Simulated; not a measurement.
Write the native input for the program that does the following.

```yaml
Task: single point
Functional: PBEsol
Potentials_or_basis: built-in PAW
Cutoff: "420 eV (not typed: the program's choice for these potentials)"
k_mesh: 11 × 11 × 6
Occupations: fermi-dirac, width 0.05 eV
Spin: collinear spin, ferrimagnetic start
Starting_moments: "[0.6, -0.5, 0.0, 0.0] μB"
```

Crystal: CuNiO2.

```
Cu Ni O
1.0
     2.74639   -1.43237    0.00000
     2.74639    1.43237    0.00000
    -2.72488    0.00000    5.00280
Cu Ni O
1 1 2
Direct
  0.00000 0.00000 0.00000
  0.00000 0.00000 0.50000
  0.42908 0.42908 0.73130
  0.57092 0.57092 0.26870
```

The cell comes from a database or a generator and needn't be the stable form of this composition.

The input as run:

input.yaml

```yaml
crystal:
  lattice:
    - [2.746386, -1.432366, 0.0]
    - [2.746386, 1.432366, 0.0]
    - [-2.724884, 0.0, 5.002799]
  atoms:
    - { symbol: Cu, position: [0.0, 0.0, 0.0], spin: 0.6 }
    - { symbol: Ni, position: [0.0, 0.0, 0.5], spin: -0.5 }
    - { symbol: O, position: [0.429076, 0.429076, 0.731299] }
    - { symbol: O, position: [0.570924, 0.570924, 0.268701] }
hamiltonian:
  xc: pbesol
  pseudopotentials: { kind: paw }
magnetization:
  spin_polarized: true
kpoints:
  mp_grid: { grid: [11, 11, 6] }
scf:
  occupations: { method: fermi_dirac, width: 0.05 }
output:
  forces: true
  stress: true
  eigenvalues: true
```

Potentials or basis: built-in PAW.

Run with:

```sh
$ dft run input.yaml --threads 2 --pin off --max-ram 5632MiB --backend cpu --events-out ev --progress --plain --runs-dir out
```

Results of the run:

```json
{
  "Pressure": "-10.8 GPa",
  "Largest force": "0.509 eV/Å",
  "Band gap on the k mesh": "none (metal or under the smearing width)",
  "Net moment": "-1.01 μB per cell",
  "Absolute moment": "1.83 μB per cell",
  "Site moments": "Cu +0.34; Ni -1.22; O -0.04 μB"
}
```

Caveat: the pressure holds a Pulay correction of +0.8 GPa for the finite cutoff; semilocal functionals often make such compounds metallic where correlation or magnetic order opens a gap, which also shifts bond lengths; the PAW data sets come from PBE, with cores solved anew for the run's functional, which leaves a small shift of forces and pressure.

Wall time 82 s on 2 threads of Intel(R) Xeon(R) Processor @ 2.50GHz (Skylake/Cascade Lake), with other jobs on the host, peak memory 0.67 GiB.
